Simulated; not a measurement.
# ZnAg: a listed cell, distorted in several ways

Aim: see how energy, forces, stress and gap of ZnAg answer to moves of single atoms, further strains and shifts, swapped elements, other functionals. Nothing is relaxed unless a step says so.

Program: an electronic-structure code. Level of theory: DFT PBEsol, scalar-relativistic, plane waves, PAW. These are calculated values, not measurements.

1 further run of the same task is left out (set aside as unsound or not needed).

## 1. The system as given

The structure is cubic, space group Pm-3m (No. 221). The conventional cell has a = 3.156 Å, b = 3.156 Å, c = 3.156 Å, α = 90.00°, β = 90.00°, γ = 90.00°. Zn (site symmetry m-3m) has 8 Ag at 2.73 Å as nearest neighbours. Around Ag (site symmetry m-3m) lie 8 Zn at 2.73 Å.

Structure file:

```cif
data_structure
_symmetry_space_group_name_H-M 'Pm-3m'
_symmetry_Int_Tables_number 221
_cell_length_a 3.1560
_cell_length_b 3.1560
_cell_length_c 3.1560
_cell_angle_alpha 90.000
_cell_angle_beta 90.000
_cell_angle_gamma 90.000
_cell_volume 31.43
loop_
_atom_site_label
_atom_site_type_symbol
_atom_site_symmetry_multiplicity
_atom_site_Wyckoff_symbol
_atom_site_fract_x
_atom_site_fract_y
_atom_site_fract_z
_atom_site_occupancy
Zn1 Zn 1 b 0.50000 0.50000 0.50000 1
Ag1 Ag 1 a 0.00000 0.00000 0.00000 1
```

The structure comes from the Crystallography Open Database.

## 2. A single atom displaced

The change: atom 1 (Zn) moved by 0.23 Å.

File input.yaml:

```yaml
crystal:
  lattice:
    - [3.156, 0.0, 0.0]
    - [0.0, 3.156, 0.0]
    - [0.0, 0.0, 3.156]
  atoms:
    - { symbol: Zn, position: [0.5, 0.5712927757, 0.5] }
    - { symbol: Ag, position: [0.0, 0.0, 0.0] }
basis:
  ecutwfc: 420
kpoints:
  mp_grid: { grid: [12, 12, 12] }
hamiltonian:
  xc: pbesol
scf:
  occupations: { method: gaussian, width: 0.1 }
output:
  forces: true
  stress: true
  eigenvalues: true
```

Output (excerpt; [...] marks lines left out):

```text
Warning: RAYON_NUM_THREADS=1 ignored (pool sized by the plan → 1); use --threads N
[...]
Pseudopotentials: kind: paw
Pseudopotential: Zn, paw, valence charge 12, recommended cutoff 420 eV (normal), Zn.paw
Pseudopotential: Ag, paw, valence charge 19, recommended cutoff 420 eV (normal), Ag.paw
Functional definition: PBEsol
[...]
Crystal: 2 atoms, lattice volume = 31.435 Å³
Basis set: ecut = 420 eV, 619 PW (Γ), exchange–correlation on 48×48×48 points (8 copies of the dense FFT grid, shifted against one another)
Bands: 20, of which v1, the nominal top of the filled ones, is band 16 counted from 1 (15 counted from 0)
Symmetry: 8 space group operations
Space group: P4mm (ITA 99), of the structure as read, at distance tolerance 3.2e-5 Å
k-points: 196 of 1728 (time reversal used)
[...]
SCF iter   1: F=—  HF=-10803.194091 eV  |F-HF|=—  |Δ(HF+E_count)|=         —  Δρ=7.99e-3  dr2=1.63e-2  ethr=1.77e-3  ⟨swp⟩=5.2  Hψ=16476  notcnv=0
[...]
SCF iter   6: F=-10803.190137 eV  HF=-10803.190137 eV  |F-HF|=3.61e-9  |Δ(HF+E_count)|=   7.19e-8  Δρ=1.20e-5  dr2=2.25e-8  ethr=3.23e-10  ⟨swp⟩=5.8  Hψ=17239  notcnv=0
[...]
SCF converged after 6 iterations
Free energy (F): -10803.190137 eV
[...]
E sigma→0 (E₀):  -10803.189490 eV
Entropy (-TS):   -0.001295 eV (-0.647 meV/atom)
Fermi energy:    14.837179 eV
[...]
--- Forces (eV/Å), atoms counted from 1 ---
  atom   1  Zn     0.00000000    -0.71368761     0.00000000
  atom   2  Ag    -0.00000000     0.71371169     0.00000000
[...]
--- Stress (GPa, compression-positive) ---
       -1.156749       0.000000       0.000000
        0.000000      -2.943121       0.000000
        0.000000       0.000000      -1.156749
  P = ⅓ Tr σ = -1.7522 GPa (-17.522 kbar)
--- Band table (eV; the first three rows and the last of 196) ---
  k-point 0: bands = ["-77.7098", "-41.1930", "-41.1930", "-41.1791", "5.3625", "6.9285", "7.0031", "7.5296", "7.5863", "7.5863", "9.3411", "9.4377", "10.5239", "10.5239", "10.5625", "20.1636", "20.1636", "20.4066", "24.9366", "25.7552"]
[...]
```

Wall time 11 s (1 thread of an Arm CPU, shared host); peak memory 0.41 GiB.

## 3. One atom moved

Against the listed cell: atom 1 (Zn) moved by 0.38 Å.

input.yaml, as its differences from that of step 2:

```diff
@@ -6,3 +6,3 @@
   atoms:
-    - { symbol: Zn, position: [0.5, 0.5712927757, 0.5] }
+    - { symbol: Zn, position: [0.5153580482, 0.6060773131, 0.4487103929] }
     - { symbol: Ag, position: [0.0, 0.0, 0.0] }
```

Output (excerpt; [...] marks lines left out):

```text
Warning: RAYON_NUM_THREADS=1 ignored (pool sized by the plan → 1); use --threads N
[...]
[... 4 set-up lines as earlier in the session ...]
[...]
Crystal: 2 atoms, lattice volume = 31.435 Å³
Basis set: ecut = 420 eV, 619 PW (Γ), exchange–correlation on 48×48×48 points (8 copies of the dense FFT grid, shifted against one another)
Bands: 20, of which v1, the nominal top of the filled ones, is band 16 counted from 1 (15 counted from 0)
Symmetry: 1 space group operations
Space group: P1 (ITA 1), of the structure as read, at distance tolerance 3.2e-5 Å
k-points: 868 of 1728 (time reversal used)
[...]
SCF iter   1: F=—  HF=-10803.023985 eV  |F-HF|=—  |Δ(HF+E_count)|=         —  Δρ=8.03e-3  dr2=1.59e-2  ethr=1.77e-3  ⟨swp⟩=5.1  Hψ=73194  notcnv=0
[...]
SCF iter   7: F=-10803.020085 eV  HF=-10803.020085 eV  |F-HF|=3.17e-10  |Δ(HF+E_count)|=   4.87e-9  Δρ=4.95e-6  dr2=2.24e-9  ethr=3.23e-10  ⟨swp⟩=5.1  Hψ=64680  notcnv=0
[...]
SCF converged after 7 iterations
Free energy (F): -10803.020085 eV
[...]
E sigma→0 (E₀):  -10803.019459 eV
Entropy (-TS):   -0.001253 eV (-0.626 meV/atom)
Fermi energy:    14.873045 eV
[...]
--- Forces (eV/Å), atoms counted from 1 ---
  atom   1  Zn    -0.27626317    -1.22170905     0.82155948
  atom   2  Ag     0.27626808     1.22170186    -0.82156331
[...]
--- Stress (GPa, compression-positive) ---
        3.991150       1.374919      -0.901843
        1.374919      -0.454852      -4.125416
       -0.901843      -4.125416       2.646032
  P = ⅓ Tr σ = 2.0608 GPa (20.608 kbar)
--- Band table (eV; the first three rows and the last of 868) ---
  k-point 0: bands = ["-77.7614", "-41.2628", "-41.2512", "-41.2142", "5.3545", "6.8433", "6.9990", "7.3902", "7.5813", "7.6092", "9.2259", "9.4132", "10.4308", "10.4435", "10.5462", "20.1961", "20.3077", "20.7160", "24.6262", "25.5955"]
[...]
```

Run time: 52 s. Hardware: 1 thread of an Arm CPU, shared host; peak memory 0.77 GiB.

## 4. Another functional, on a distorted cell: LDA

Against the listed cell: strain xx, yy, zz, yz, xz, xy = -2.2, -2.2, -2.2, +0.0, +0.0, +0.0 %.

File input.yaml:

```yaml
crystal:
  lattice:
    - [3.08764104, 0.0, 0.0]
    - [0.0, 3.08764104, 0.0]
    - [0.0, 0.0, 3.08764104]
  atoms:
    - { symbol: Zn, position: [0.5, 0.5, 0.5] }
    - { symbol: Ag, position: [0.0, 0.0, 0.0] }
basis:
  ecutwfc: 420
kpoints:
  mp_grid: { grid: [14, 14, 14] }
hamiltonian:
  xc: lda
scf:
  occupations: { method: gaussian, width: 0.1 }
output:
  forces: true
  stress: true
  eigenvalues: true
  populations: true
```

Output (excerpt; [...] marks lines left out):

```text
Warning: RAYON_NUM_THREADS=1 ignored (pool sized by the plan → 1); use --threads N
[...]
[... 3 set-up lines as earlier in the session ...]
Functional definition: SPW92
[...]
Crystal: 2 atoms, lattice volume = 29.436 Å³
Basis set: ecut = 420 eV, 587 PW (Γ)
Bands: 20, of which v1, the nominal top of the filled ones, is band 16 counted from 1 (15 counted from 0)
Symmetry: 48 space group operations
Space group: Pm-3m (ITA 221), of the structure as read, at distance tolerance 3.1e-5 Å
k-points: 120 of 2744
[...]
SCF iter   1: F=—  HF=-10704.556897 eV  |F-HF|=—  |Δ(HF+E_count)|=         —  Δρ=1.13e-2  dr2=3.02e-2  ethr=1.77e-3  ⟨swp⟩=5.0  Hψ=10064  notcnv=0
[...]
SCF iter   7: F=-10704.549041 eV  HF=-10704.549041 eV  |F-HF|=1.22e-8  |Δ(HF+E_count)|=   1.87e-7  Δρ=7.51e-6  dr2=9.71e-9  ethr=3.23e-10  ⟨swp⟩=6.3  Hψ=10849  notcnv=0
[...]
SCF converged after 7 iterations
Free energy (F): -10704.549041 eV
[...]
E sigma→0 (E₀):  -10704.548281 eV
Entropy (-TS):   -0.001521 eV (-0.760 meV/atom)
Fermi energy:    16.024146 eV
[...]
--- Forces (eV/Å), atoms counted from 1 ---
  atom   1  Zn     0.00000000     0.00000000     0.00000000
  atom   2  Ag    -0.00000000    -0.00000000    -0.00000000
[...]
--- Stress (GPa, compression-positive) ---
       -1.454709      -0.000000      -0.000000
        0.000000      -1.454709       0.000000
        0.000000      -0.000000      -1.454709
  P = ⅓ Tr σ = -1.4547 GPa (-14.547 kbar)
--- Band table (eV; the first three rows and the last of 120) ---
  k-point 0: bands = ["-76.6682", "-40.1878", "-40.1878", "-40.1878", "5.9423", "7.7431", "7.7431", "8.4506", "8.4506", "8.4506", "10.3166", "10.3166", "11.5690", "11.5690", "11.5690", "21.3783", "21.3783", "21.3783", "26.9643", "27.5661"]
[...]
--- Löwdin populations: 2 sites ---
  site symbol       q [e]
     0     Zn     11.2196
     1     Ag     19.0994
  spilling = 0.021968 (of n_electrons = 31.000000)
```

Wall time 5.3 s (1 thread of an Arm CPU, shared host); peak memory 0.33 GiB.

By site:

```csv
atom,Löwdin electrons
Zn1,11.22
Ag2,19.10
```

The Löwdin counts miss 0.68 of the 31 electrons, which the atomic orbitals do not span, so they are no charges.

## 5. A change within the space group

Against the listed cell: strain xx, yy, zz, yz, xz, xy = -0.8, -0.8, -0.8, +0.0, +0.0, +0.0 %.

input.yaml, as its differences from that of step 4:

```diff
@@ -2,5 +2,5 @@
   lattice:
-    - [3.08764104, 0.0, 0.0]
-    - [0.0, 3.08764104, 0.0]
-    - [0.0, 0.0, 3.08764104]
+    - [3.13021548, 0.0, 0.0]
+    - [0.0, 3.13021548, 0.0]
+    - [0.0, 0.0, 3.13021548]
   atoms:
@@ -13,3 +13,3 @@
 hamiltonian:
-  xc: lda
+  xc: pbesol
 scf:
```

Output (excerpt; [...] marks lines left out):

```text
Warning: RAYON_NUM_THREADS=1 ignored (pool sized by the plan → 1); use --threads N
[...]
[... 4 set-up lines as earlier in the session ...]
[...]
Crystal: 2 atoms, lattice volume = 30.671 Å³
Basis set: ecut = 420 eV, 619 PW (Γ), exchange–correlation on 48×48×48 points (8 copies of the dense FFT grid, shifted against one another)
Bands: 20, of which v1, the nominal top of the filled ones, is band 16 counted from 1 (15 counted from 0)
[... 2 set-up lines as earlier in the session ...]
k-points: 120 of 2744
[...]
SCF iter   1: F=—  HF=-10803.289572 eV  |F-HF|=—  |Δ(HF+E_count)|=         —  Δρ=8.18e-3  dr2=1.73e-2  ethr=1.77e-3  ⟨swp⟩=5.1  Hψ=10056  notcnv=0
[...]
SCF converged after 6 iterations
Free energy (F): -10803.285299 eV
[...]
E sigma→0 (E₀):  -10803.284451 eV
Entropy (-TS):   -0.001696 eV (-0.848 meV/atom)
Fermi energy:    15.388568 eV
[...]
--- Forces (eV/Å), atoms counted from 1 ---
  atom   1  Zn     0.00000000    -0.00000000     0.00000000
  atom   2  Ag    -0.00000000     0.00000000     0.00000000
[...]
--- Stress (GPa, compression-positive) ---
       -1.483785       0.000000       0.000000
        0.000000      -1.483785       0.000000
        0.000000       0.000000      -1.483785
  P = ⅓ Tr σ = -1.4838 GPa (-14.838 kbar)
--- Band table (eV; the first three rows and the last of 120) ---
  k-point 0: bands = ["-77.2704", "-40.7466", "-40.7466", "-40.7466", "5.6605", "7.3698", "7.3698", "8.0143", "8.0143", "8.0143", "9.8404", "9.8404", "11.0208", "11.0208", "11.0208", "20.6971", "20.6971", "20.6971", "25.9504", "26.5445"]
[...]
--- Löwdin populations: 2 sites ---
  site symbol       q [e]
     0     Zn     11.2206
     1     Ag     19.0977
  spilling = 0.021989 (of n_electrons = 31.000000)
```

Wall time 5.2 s (1 thread of an Arm CPU, shared host); peak memory 0.34 GiB.

By site:

```csv
atom,Löwdin electrons
Zn1,11.22
Ag2,19.10
```

The Löwdin counts miss 0.68 of the 31 electrons, which the atomic orbitals do not span, so they are no charges.

## 6. One element swapped, cell strained: Ag → Mo, first probe

What differs from the listed cell: Mo takes all sites of Ag, and lengths are scaled by 1.020 as a first guess of the size; strain xx, yy, zz, yz, xz, xy = +3.0, +3.0, +3.0, +0.0, +0.0, +0.0 %.

File input.yaml:

```yaml
crystal:
  lattice:
    - [3.3157479258, 0.0, 0.0]
    - [0.0, 3.3157479258, 0.0]
    - [0.0, 0.0, 3.3157479258]
  atoms:
    - { symbol: Zn, position: [0.5, 0.5, 0.5] }
    - { symbol: Mo, position: [0.0, 0.0, 0.0] }
basis:
  ecutwfc: 420
kpoints:
  mp_grid: { grid: [6, 6, 6] }
hamiltonian:
  xc: pbesol
scf:
  occupations: { method: gaussian, width: 0.1 }
output:
  forces: true
  stress: true
  eigenvalues: true
```

Output (excerpt; [...] marks lines left out):

```text
[...]
SCF converged after 6 iterations
Free energy (F): -8176.735760 eV
[...]
E sigma→0 (E₀):  -8176.729324 eV
Entropy (-TS):   -0.012872 eV (-6.436 meV/atom)
Fermi energy:    12.536669 eV
[...]
--- Forces (eV/Å), atoms counted from 1 ---
  atom   1  Zn     0.00000000    -0.00000000    -0.00000000
  atom   2  Mo    -0.00000000     0.00000000     0.00000000
[...]
--- Stress (GPa, compression-positive) ---
      -27.648146      -0.000000      -0.000000
        0.000000     -27.648146       0.000000
        0.000000       0.000000     -27.648146
  P = ⅓ Tr σ = -27.6481 GPa (-276.481 kbar)
--- Band table (eV; the first three rows and the last of 20) ---
  k-point 0: bands = ["-48.4158", "-22.3917", "-22.3917", "-22.3917", "4.7909", "5.6728", "5.6728", "6.0142", "6.0142", "6.0142", "10.8916", "10.8916", "13.7066", "13.7066", "13.7066", "18.2603", "18.2603"]
[...]
```

Run time: 1.1 s. Hardware: 1 thread of an Arm CPU, shared host; peak memory 0.28 GiB.

## 7. Substitution of an element, cell strained: Ag → Mo

input.yaml, as its differences from that of step 6:

```diff
@@ -11,3 +11,3 @@
 kpoints:
-  mp_grid: { grid: [6, 6, 6] }
+  mp_grid: { grid: [12, 12, 12] }
 hamiltonian:
```

Output (excerpt; [...] marks lines left out):

```text
Warning: RAYON_NUM_THREADS=1 ignored (pool sized by the plan → 1); use --threads N
[...]
[... 2 set-up lines as earlier in the session ...]
Pseudopotential: Mo, paw, valence charge 14, recommended cutoff 420 eV (normal), Mo.paw
[... 1 set-up line as earlier in the session ...]
[...]
Crystal: 2 atoms, lattice volume = 36.454 Å³
Basis set: ecut = 420 eV, 739 PW (Γ), exchange–correlation on 48×48×48 points (8 copies of the dense FFT grid, shifted against one another)
Bands: 17, of which v1, the nominal top of the filled ones, is band 13 counted from 1 (12 counted from 0)
[... 1 set-up line as earlier in the session ...]
Space group: Pm-3m (ITA 221), of the structure as read, at distance tolerance 3.3e-5 Å
k-points: 84 of 1728
[...]
SCF iter   1: F=—  HF=-8176.723186 eV  |F-HF|=—  |Δ(HF+E_count)|=         —  Δρ=5.61e-3  dr2=7.39e-3  ethr=1.77e-3  ⟨swp⟩=5.2  Hψ=7080  notcnv=0
[...]
SCF iter   6: F=-8176.721469 eV  HF=-8176.721469 eV  |F-HF|=5.16e-8  |Δ(HF+E_count)|=   7.12e-8  Δρ=1.18e-5  dr2=6.50e-8  ethr=3.85e-10  ⟨swp⟩=4.9  Hψ=5178  notcnv=0
[...]
SCF converged after 6 iterations
Free energy (F): -8176.721469 eV
[...]
E sigma→0 (E₀):  -8176.713496 eV
Entropy (-TS):   -0.015946 eV (-7.973 meV/atom)
Fermi energy:    12.556356 eV
[...]
--- Forces (eV/Å), atoms counted from 1 ---
  atom   1  Zn     0.00000000    -0.00000000    -0.00000000
  atom   2  Mo    -0.00000000    -0.00000000     0.00000000
[...]
--- Stress (GPa, compression-positive) ---
      -27.452806      -0.000000       0.000000
        0.000000     -27.452806       0.000000
        0.000000       0.000000     -27.452806
  P = ⅓ Tr σ = -27.4528 GPa (-274.528 kbar)
--- Band table (eV; the first three rows and the last of 84) ---
  k-point 0: bands = ["-48.3861", "-22.3635", "-22.3635", "-22.3635", "4.7884", "5.6648", "5.6648", "6.0059", "6.0059", "6.0059", "10.9102", "10.9102", "13.7263", "13.7263", "13.7263", "18.2569", "18.2569"]
[...]
```

Run time: 3 s. Hardware: 1 thread of an Arm CPU, shared host; peak memory 0.33 GiB.

## 8. A distortion of lower symmetry

The change: strain xx, yy, zz, yz, xz, xy = +3.3, +3.3, +3.3, -6.0, -6.0, -6.0 %; atoms moved by 0.06 Å root mean square, at most 0.06 Å.

File input.yaml:

```yaml
crystal:
  lattice:
    - [3.259359, -0.18936, -0.18936]
    - [-0.18936, 3.259359, -0.18936]
    - [-0.18936, -0.18936, 3.259359]
  atoms:
    - { symbol: Zn, position: [0.4890237591, 0.4890237591, 0.4890237591] }
    - { symbol: Ag, position: [0.0109762409, 0.0109762409, 0.0109762409] }
basis:
  ecutwfc: 420
kpoints:
  mp_grid: { grid: [12, 12, 12] }
hamiltonian:
  xc: pbesol
scf:
  occupations: { method: gaussian, width: 0.1 }
output:
  forces: true
  stress: true
  eigenvalues: true
  populations: true
```

Output (excerpt; [...] marks lines left out):

```text
Warning: RAYON_NUM_THREADS=1 ignored (pool sized by the plan → 1); use --threads N
[...]
[... 4 set-up lines as earlier in the session ...]
[...]
Crystal: 2 atoms, lattice volume = 34.261 Å³
Basis set: ecut = 420 eV, 689 PW (Γ), exchange–correlation on 48×48×48 points (8 copies of the dense FFT grid, shifted against one another)
Bands: 20, of which v1, the nominal top of the filled ones, is band 16 counted from 1 (15 counted from 0)
Symmetry: 6 space group operations
Space group: R3m (ITA 160), of the structure as read, at distance tolerance 3.2e-5 Å
k-points: 189 of 1728 (time reversal used)
[...]
SCF converged after 7 iterations
Free energy (F): -10802.834414 eV
[...]
E sigma→0 (E₀):  -10802.832718 eV
Entropy (-TS):   -0.003392 eV (-1.696 meV/atom)
Fermi energy:    13.239161 eV
[...]
--- Forces (eV/Å), atoms counted from 1 ---
  atom   1  Zn     0.57999314     0.57999314     0.57999314
  atom   2  Ag    -0.57999271    -0.57999271    -0.57999271
[...]
--- Stress (GPa, compression-positive) ---
       -4.520581       8.369189       8.369189
        8.369189      -4.520581       8.369189
        8.369189       8.369189      -4.520581
  P = ⅓ Tr σ = -4.5206 GPa (-45.206 kbar)
--- Band table (eV; the first three rows and the last of 189) ---
  k-point 0: bands = ["-79.1363", "-42.7230", "-42.5722", "-42.5722", "4.3534", "5.5977", "5.5977", "5.7151", "6.1686", "6.1686", "8.1259", "8.1259", "9.0127", "9.0127", "9.0899", "17.8886", "18.9272", "18.9272", "22.7923", "23.9344"]
[...]
--- Löwdin populations: 2 sites ---
  site symbol       q [e]
     0     Zn     11.2815
     1     Ag     19.1184
  spilling = 0.019359 (of n_electrons = 31.000000)
```

Wall time 16 s (1 thread of an Arm CPU, shared host); peak memory 0.4 GiB.

Site by site:

```csv
atom,Löwdin electrons
Zn1,11.28
Ag2,19.12
```

The Löwdin counts miss 0.60 of the 31 electrons, which the atomic orbitals do not span, so they are no charges.

## 9. Another functional, on a distorted cell: LDA

The change: strain xx, yy, zz, yz, xz, xy = -0.2, -0.2, -0.2, +0.0, +0.0, +0.0 %.

File input.yaml:

```yaml
crystal:
  lattice:
    - [3.14949864, 0.0, 0.0]
    - [0.0, 3.14949864, 0.0]
    - [0.0, 0.0, 3.14949864]
  atoms:
    - { symbol: Zn, position: [0.5, 0.5, 0.5] }
    - { symbol: Ag, position: [0.0, 0.0, 0.0] }
basis:
  ecutwfc: 420
kpoints:
  mp_grid: { grid: [14, 14, 14] }
hamiltonian:
  xc: lda
scf:
  occupations: { method: gaussian, width: 0.1 }
output:
  forces: true
  stress: true
  eigenvalues: true
```

Output (excerpt; [...] marks lines left out):

```text
Warning: RAYON_NUM_THREADS=1 ignored (pool sized by the plan → 1); use --threads N
[...]
[... 4 set-up lines as earlier in the session ...]
[...]
Crystal: 2 atoms, lattice volume = 31.241 Å³
Basis set: ecut = 420 eV, 619 PW (Γ)
Bands: 20, of which v1, the nominal top of the filled ones, is band 16 counted from 1 (15 counted from 0)
[... 2 set-up lines as earlier in the session ...]
k-points: 120 of 2744
[...]
SCF iter   1: F=—  HF=-10704.502350 eV  |F-HF|=—  |Δ(HF+E_count)|=         —  Δρ=1.10e-2  dr2=3.04e-2  ethr=1.77e-3  ⟨swp⟩=5.1  Hψ=10093  notcnv=0
[...]
SCF iter   7: F=-10704.494732 eV  HF=-10704.494732 eV  |F-HF|=5.93e-10  |Δ(HF+E_count)|=   2.01e-8  Δρ=2.07e-6  dr2=7.12e-10  ethr=2.19e-10  ⟨swp⟩=2.5  Hψ=7972  notcnv=0
[...]
SCF converged after 7 iterations
Free energy (F): -10704.494732 eV
[...]
E sigma→0 (E₀):  -10704.493713 eV
Entropy (-TS):   -0.002038 eV (-1.019 meV/atom)
Fermi energy:    14.797289 eV
[...]
--- Forces (eV/Å), atoms counted from 1 ---
  atom   1  Zn     0.00000000     0.00000000     0.00000000
  atom   2  Ag    -0.00000000     0.00000000    -0.00000000
[...]
--- Stress (GPa, compression-positive) ---
       -7.763163       0.000000       0.000000
        0.000000      -7.763163       0.000000
        0.000000       0.000000      -7.763163
  P = ⅓ Tr σ = -7.7632 GPa (-77.632 kbar)
--- Band table (eV; the first three rows and the last of 120) ---
  k-point 0: bands = ["-77.6992", "-41.2202", "-41.2202", "-41.2202", "5.2095", "6.7890", "6.7890", "7.3754", "7.3754", "7.3754", "9.2988", "9.2988", "10.4611", "10.4611", "10.4611", "20.0293", "20.0293", "20.0293", "24.9146", "25.9567"]
[...]
```

It took 4.8 s on 1 thread of an Arm CPU, shared host; peak memory 0.34 GiB.

## 10. Results

| step | case | energy (meV/atom) | pressure (GPa) | largest force (eV/Å) | gap on the mesh (eV) |
| --- | --- | --- | --- | --- | --- |
| 2 | a single atom displaced | +0.0 | -1.8 | 0.71 | 0.00 |
| 3 | one atom moved | +85.0 | 2.1 | 1.50 | 0.00 |
| 4 | another functional, on a distorted cell: LDA | n/a | -1.5 | 0.00 | 0.00 |
| 5 | a change within the space group | -47.5* | -1.5 | 0.00 | 0.00 |
| 7 | substitution of an element, cell strained: Ag → Mo | n/a | -27.5 | 0.00 | 0.00 |
| 8 | a distortion of lower symmetry | +178.4 | -4.5 | 1.00 | 0.00 |
| 9 | another functional, on a distorted cell: LDA | n/a | -7.8 | 0.00 | 0.00 |

Energies are counted from step 2, with the smearing taken to zero; a star marks another k mesh, which can shift energies by itself, so starred rows don't rank against the others. Other atoms or functionals have another zero of energy (n/a). A gap of 0.00 means none on the mesh at this level.

Among the distorted cells of the listed formula and level the largest force, 1.50 eV/Å, comes in step 3, shared by 2 atoms. The distorted cells of the listed formula and level show no gap on the mesh.
